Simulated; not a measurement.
# FH₇N₂Si₂: a spread of methods and bases

Aim: run FH₇N₂Si₂ under a spread of inputs, and see what each costs and gives.

The runs use an electronic-structure code, Gaussian basis; the settings change from run to run.

## (1) The molecule

An earlier PBE0-D4 in a triple-zeta def2 set relaxation fixed the geometry.

SMILES `N[Si](N)(F)[SiH3]`, 12 atoms, charge 0, spin multiplicity 1.

Atoms are counted from 1 here; the program's logs count them from 0.

Bond lengths: N1–Si2 1.706 Å, N1–H6 1.006 Å, N1–H7 1.007 Å, Si2–N3 1.697 Å, Si2–F4 1.609 Å, Si2–Si5 2.345 Å, N3–H8 1.008 Å, N3–H9 1.006 Å, Si5–H10 1.490 Å, Si5–H11 1.488 Å, Si5–H12 1.491 Å. Angles: Si2–N1–H6 120.8°, Si2–N1–H7 120.4°, H6–N1–H7 112.0°, N1–Si2–N3 106.8°, N1–Si2–F4 103.3°, N1–Si2–Si5 118.2°, N3–Si2–F4 115.7°, N3–Si2–Si5 107.8°, F4–Si2–Si5 105.4°, Si2–N3–H8 121.1°, Si2–N3–H9 121.9°, H8–N3–H9 112.3°, Si2–Si5–H10 110.2°, Si2–Si5–H11 110.6°, Si2–Si5–H12 111.8°, H10–Si5–H11 108.1°, H10–Si5–H12 107.8°, H11–Si5–H12 108.2°.

## (2) B2GP-PLYP/6-31++G**

Options: unrestricted orbitals.

in.yaml

```yaml
crystal:
  periodic: [false, false, false]
  atoms:
    - {symbol: N, position_ang: [-1.751764, 0.730632, 0.109001]}
    - {symbol: Si, position_ang: [-0.444445, -0.364611, 0.130263]}
    - {symbol: N, position_ang: [0.094041, -0.453628, 1.737102]}
    - {symbol: F, position_ang: [-1.083569, -1.714934, -0.466855]}
    - {symbol: Si, position_ang: [1.413361, 0.098300, -1.223695]}
    - {symbol: H, position_ang: [-1.654825, 1.655753, 0.492737]}
    - {symbol: H, position_ang: [-2.430915, 0.699089, -0.633206]}
    - {symbol: H, position_ang: [-0.558661, -0.515214, 2.502753]}
    - {symbol: H, position_ang: [0.997644, -0.826363, 1.975377]}
    - {symbol: H, position_ang: [1.885976, 1.491227, -0.988103]}
    - {symbol: H, position_ang: [1.059263, -0.033086, -2.663447]}
    - {symbol: H, position_ang: [2.550693, -0.822368, -0.937927]}
basis:
  gaussian: {orbitals: "6-31++G**"}
magnetization: {spin_polarized: true, initial_magnetization: 0}
hamiltonian: {xc: {name: B2GP-PLYP}}
output: {forces: true}
```

Run with:

```sh
dft run in.yaml --threads 4 --pin off --events-out ev --progress --plain --max-ram 10444MiB
```

Log:

```text
Functional definition: B2GP-PLYP
  name "B2GP-PLYP"
  cite "Karton, Tarnopolsky, Lamère, Schatz & Martin, J. Phys. Chem. A 112, 12868 (2008) doi:10.1021/jp801805p"
  cite "Becke, Phys. Rev. A 38, 3098 (1988) doi:10.1103/PhysRevA.38.3098"
  cite "Lee, Yang & Parr, Phys. Rev. B 37, 785 (1988) doi:10.1103/PhysRevB.37.785"
  parameter a = 0.65
  parameter c = 0.36
  exchange = (1 - a)*b88_x + a*exact_x
  correlation = (1 - c)*lyp_c + c*(mp2_os + mp2_ss)
1279 factors; integrals over basis functions are off by at most 1.5e-3 eV
mean field evaluation 1: about -21537.3592 eV, gradient 4.6e1 eV
mean field evaluation 2: about -21537.4097 eV, gradient 4.6e1 eV
mean field evaluation 4: about -21545.3555 eV, gradient 2.0e0 eV
mean field evaluation 8: about -21545.3876 eV, gradient 2.1e-1 eV
mean field evaluation 16: about -21545.3878 eV, gradient 3.7e-5 eV
mean field -21545.38781014 eV, -791.7783980343 hartree, gradient 8.1e-6 eV, S^2 0.000000; 0 other end points of the search recorded, 0 dependent functions left out
13 core orbitals not correlated: weight in the atoms' cores, before any rotation towards them, 1.000 or more for the frozen orbitals, at most 0.000 for the correlated occupied ones
reference -21545.38799250 eV, -791.7784047360 hartree; 16, 16 occupied and 116, 116 virtual orbitals, 1279 factors
second order -22.56474035 eV of doubles, -0.00000000 eV of singles
the calculation of the forces begins
Total energy: -21553.51129903 eV, -792.0769307446 hartree
Atom 0 at    -1.751764     0.730632     0.109001 Å, force    -0.247671     0.215217    -0.003252 eV/Å
Atom 1 at    -0.444445    -0.364611     0.130263 Å, force     0.614106     0.519417    -0.135789 eV/Å
Atom 2 at     0.094041    -0.453628     1.737102 Å, force     0.092222    -0.023108     0.342823 eV/Å
Atom 3 at    -1.083569    -1.714934    -0.466855 Å, force    -0.381514    -0.753395    -0.321542 eV/Å
Atom 4 at     1.413361     0.098300    -1.223695 Å, force     0.151095     0.039376    -0.127128 eV/Å
Atom 5 at    -1.654825     1.655753     0.492737 Å, force    -0.032087     0.053316     0.032355 eV/Å
Atom 6 at    -2.430915     0.699089    -0.633206 Å, force    -0.063574     0.004262    -0.021480 eV/Å
Atom 7 at    -0.558661    -0.515214     2.502753 Å, force    -0.019975     0.003306     0.058967 eV/Å
Atom 8 at     0.997644    -0.826363     1.975377 Å, force     0.047142    -0.016370     0.051313 eV/Å
Atom 9 at     1.885976     1.491227    -0.988103 Å, force    -0.057906    -0.151759    -0.019063 eV/Å
Atom 10 at     1.059263    -0.033086    -2.663447 Å, force     0.032261     0.013312     0.161698 eV/Å
Atom 11 at     2.550693    -0.822368    -0.937927 Å, force    -0.134097     0.096426    -0.018902 eV/Å
Dipole moment:    -0.005278     0.298746     0.268390 e Å
```

Run time: 11 s. Hardware: 4 threads of AMD EPYC 7B13, shared host; peak memory 0.87 GiB.

Largest force 0.904 eV/Å, dipole 1.93 D, ⟨S²⟩ 0.000.

## (3) wB97X-V/STO-3G

Changes to in.yaml since step 2:

```diff
@@ -16,5 +16,3 @@
 basis:
-  gaussian: {orbitals: "6-31++G**"}
-magnetization: {spin_polarized: true, initial_magnetization: 0}
-hamiltonian: {xc: {name: B2GP-PLYP}}
-output: {forces: true}
+  gaussian: {orbitals: STO-3G}
+hamiltonian: {xc: {name: wB97X-V}}
```

Same command.

Log:

```text
Functional definition: wB97X-V
  name "wB97X-V"
  cite "Mardirossian & Head-Gordon, Phys. Chem. Chem. Phys. 16, 9904 (2014) doi:10.1039/C3CP54374A"
  cite "Becke, J. Chem. Phys. 107, 8554 (1997) doi:10.1063/1.475007"
  cite "Vydrov & Van Voorhis, J. Chem. Phys. 133, 244103 (2010) doi:10.1063/1.3521275"
  parameter omega = 0.3/bohr
  parameter cx = 0.167
  parameter cx1 = 0.603
  parameter cx2 = 1.194
  parameter css0 = 0.556
  parameter css1 = -0.257
  parameter cos0 = 1.219
  parameter cos1 = -1.850
  parameter b = 6.0
  parameter c = 0.01
  exchange = spin_sum(e_x_unif_sr(omega)*poly(b97_u_x, 1 - cx, cx1, cx2)) + cx*exact_x_sr(omega) + exact_x_lr(omega)
  correlation = spin_sum(e_c_pw_same_spin*poly(b97_u_same, css0, css1))
      + integral(e_c_pw_opposite_spin*poly(b97_u_opposite, cos0, cos1)) + vv10(b, c)
492 factors; integrals over basis functions are off by at most 4.0e-5 eV
208 factors; integrals over basis functions are off by at most 3.3e-6 eV
mean field evaluation 1: about -21299.0127 eV, gradient 2.8e1 eV
mean field evaluation 2: about -21301.3795 eV, gradient 1.3e1 eV
mean field evaluation 4: about -21301.8778 eV, gradient 2.3e-1 eV
mean field evaluation 8: about -21301.8427 eV, gradient 1.7e-3 eV
mean field -21301.84267844 eV, -782.8282795251 hartree, gradient 2.3e-5 eV, S^2 0.000000; 0 other end points of the search recorded, 0 dependent functions left out
reference -21301.84267709 eV, -782.8282794753 hartree; 29, 29 occupied and 11, 11 virtual orbitals, 492 factors
Total energy: -21301.84267709 eV, -782.8282794753 hartree
```

Run time: 1.8 s. Hardware: 4 threads of AMD EPYC 7B13, shared host.

## (4) wB97M-V/def2-SVP

Set apart from the defaults: charge +1, multiplicity 2, a point charge of 0.50 e beside it.

Changes to in.yaml since step 3:

```diff
@@ -16,3 +16,6 @@
 basis:
-  gaussian: {orbitals: STO-3G}
-hamiltonian: {xc: {name: wB97X-V}}
+  gaussian: {orbitals: def2-SVP, point_charges: [{charge: 0.50, position_ang: [5.639, 0.077, 0.992]}]}
+total_charge: 1
+magnetization: {spin_polarized: true, initial_magnetization: 1}
+hamiltonian: {xc: {name: wB97M-V}}
+output: {forces: true}
```

Same command.

Log:

```text
Functional definition: wB97M-V
  name "wB97M-V"
  cite "Mardirossian & Head-Gordon, J. Chem. Phys. 144, 214110 (2016) doi:10.1063/1.4952647"
  cite "Becke, J. Chem. Phys. 107, 8554 (1997) doi:10.1063/1.475007"
  cite "Vydrov & Van Voorhis, J. Chem. Phys. 133, 244103 (2010) doi:10.1063/1.3521275"
  # Of w^i u^j: cxij and so on, Table III.
  parameter omega = 0.3/bohr
  parameter cx = 0.15
  parameter cx01 = 1.007
  parameter cx10 = 0.259
  parameter css00 = 0.443
  parameter css04 = -1.437
  parameter css10 = -4.535
  parameter css20 = -3.390
  parameter css43 = 4.278
  parameter cos00 = 1.000
  parameter cos10 = 1.358
  parameter cos20 = 2.924
  parameter cos21 = -8.812
  parameter cos60 = -1.390
  parameter cos61 = 9.142
  parameter b = 6.0
  parameter c = 0.01
  gx(w, u) = 1 - cx + cx01*u + cx10*w
  gss(w, u) = css00 + css04*u^4 + css10*w + css20*w^2 + css43*w^4*u^3
  gos(w, u) = cos00 + cos10*w + (cos20 + cos21*u)*w^2 + (cos60 + cos61*u)*w^6
  exchange = spin_sum(e_x_unif_sr(omega)*gx(b97_w, b97_u_x)) + cx*exact_x_sr(omega) + exact_x_lr(omega)
  correlation = spin_sum(e_c_pw_mod_same_spin*gss(b97_w, b97_u_same))
      + integral(e_c_pw_mod_opposite_spin*gos(b97_w_opposite, b97_u_opposite)) + vv10(b, c)
1109 factors; integrals over basis functions are off by at most 1.2e-3 eV
366 factors; integrals over basis functions are off by at most 7.0e-6 eV
mean field evaluation 1: about -21533.4719 eV, gradient 5.6e1 eV
mean field evaluation 2: about -21531.3454 eV, gradient 6.1e1 eV
mean field evaluation 4: about -21545.8635 eV, gradient 3.8e0 eV
mean field evaluation 8: about -21546.0257 eV, gradient 8.4e-1 eV
mean field evaluation 16: about -21546.0530 eV, gradient 2.4e-2 eV
mean field evaluation 32: about -21546.0532 eV, gradient 1.4e-5 eV
mean field -21546.05315454 eV, -791.8028489901 hartree, gradient 1.4e-5 eV, S^2 0.760109; 2 other end points of the search recorded, 0 dependent functions left out
the calculation of the forces begins
reference -21546.05319910 eV, -791.8028506277 hartree; 29, 28 occupied and 84, 85 virtual orbitals, 1109 factors
Total energy: -21546.05319910 eV, -791.8028506277 hartree
Atom 0 at    -1.751764     0.730632     0.109001 Å, force     0.196288     0.637863    -0.512953 eV/Å
Atom 1 at    -0.444445    -0.364611     0.130263 Å, force     0.208279    -2.212038     1.858389 eV/Å
Atom 2 at     0.094041    -0.453628     1.737102 Å, force     0.017240     0.402562    -0.882800 eV/Å
Atom 3 at    -1.083569    -1.714934    -0.466855 Å, force     0.107736     0.047427    -0.359762 eV/Å
Atom 4 at     1.413361     0.098300    -1.223695 Å, force     1.226880     0.960633    -1.603942 eV/Å
Atom 5 at    -1.654825     1.655753     0.492737 Å, force    -0.087444     0.867562     0.468876 eV/Å
Atom 6 at    -2.430915     0.699089    -0.633206 Å, force    -0.909450    -0.076580    -0.537488 eV/Å
Atom 7 at    -0.558661    -0.515214     2.502753 Å, force    -0.293520    -0.068616     0.394186 eV/Å
Atom 8 at     0.997644    -0.826363     1.975377 Å, force     0.359705    -0.150541     0.170726 eV/Å
Atom 9 at     1.885976     1.491227    -0.988103 Å, force    -0.266293    -0.088345     0.259334 eV/Å
Atom 10 at     1.059263    -0.033086    -2.663447 Å, force    -0.314564    -0.104761     0.256380 eV/Å
Atom 11 at     2.550693    -0.822368    -0.937927 Å, force    -0.428785    -0.223848     0.450267 eV/Å
Dipole moment:    -0.418972     0.768748     0.189967 e Å
```

Wall time 13 s (4 threads of AMD EPYC 7B13, shared host).

Largest force 2.897 eV/Å, ⟨S²⟩ 0.760.

## (5) BLYP/STO-3G

Changes to in.yaml since step 4:

```diff
@@ -16,6 +16,3 @@
 basis:
-  gaussian: {orbitals: def2-SVP, point_charges: [{charge: 0.50, position_ang: [5.639, 0.077, 0.992]}]}
-total_charge: 1
-magnetization: {spin_polarized: true, initial_magnetization: 1}
-hamiltonian: {xc: {name: wB97M-V}}
-output: {forces: true}
+  gaussian: {orbitals: STO-3G}
+hamiltonian: {xc: {name: BLYP}}
```

Launched as before.

Log:

```text
Functional definition: BLYP
  name "BLYP"
  cite "Becke, Phys. Rev. A 38, 3098 (1988) doi:10.1103/PhysRevA.38.3098"
  cite "Lee, Yang & Parr, Phys. Rev. B 37, 785 (1988) doi:10.1103/PhysRevB.37.785"
  parameter beta = 0.0042
  parameter a = 0.04918
  parameter b = 0.132
  parameter c = 0.2533
  parameter d = 0.349
  exchange = b88_x(beta = beta)
  correlation = lyp_c(a = a, b = b, c = c, d = d)
492 factors; integrals over basis functions are off by at most 4.0e-5 eV
mean field evaluation 1: about -21296.3294 eV, gradient 3.6e1 eV
mean field evaluation 2: about -21291.9576 eV, gradient 5.3e1 eV
mean field evaluation 4: about -21300.5171 eV, gradient 2.5e0 eV
mean field evaluation 8: about -21300.4743 eV, gradient 8.2e-2 eV
mean field -21300.47433745 eV, -782.7779939214 hartree, gradient 2.2e-5 eV, S^2 0.000000; 0 other end points of the search recorded, 0 dependent functions left out
reference -21300.47462933 eV, -782.7780046475 hartree; 29, 29 occupied and 11, 11 virtual orbitals, 492 factors
Total energy: -21300.47462933 eV, -782.7780046475 hartree
```

It took 0.5 s on 4 threads of AMD EPYC 7B13, shared host.

(Part 1 of 2 ends here.)
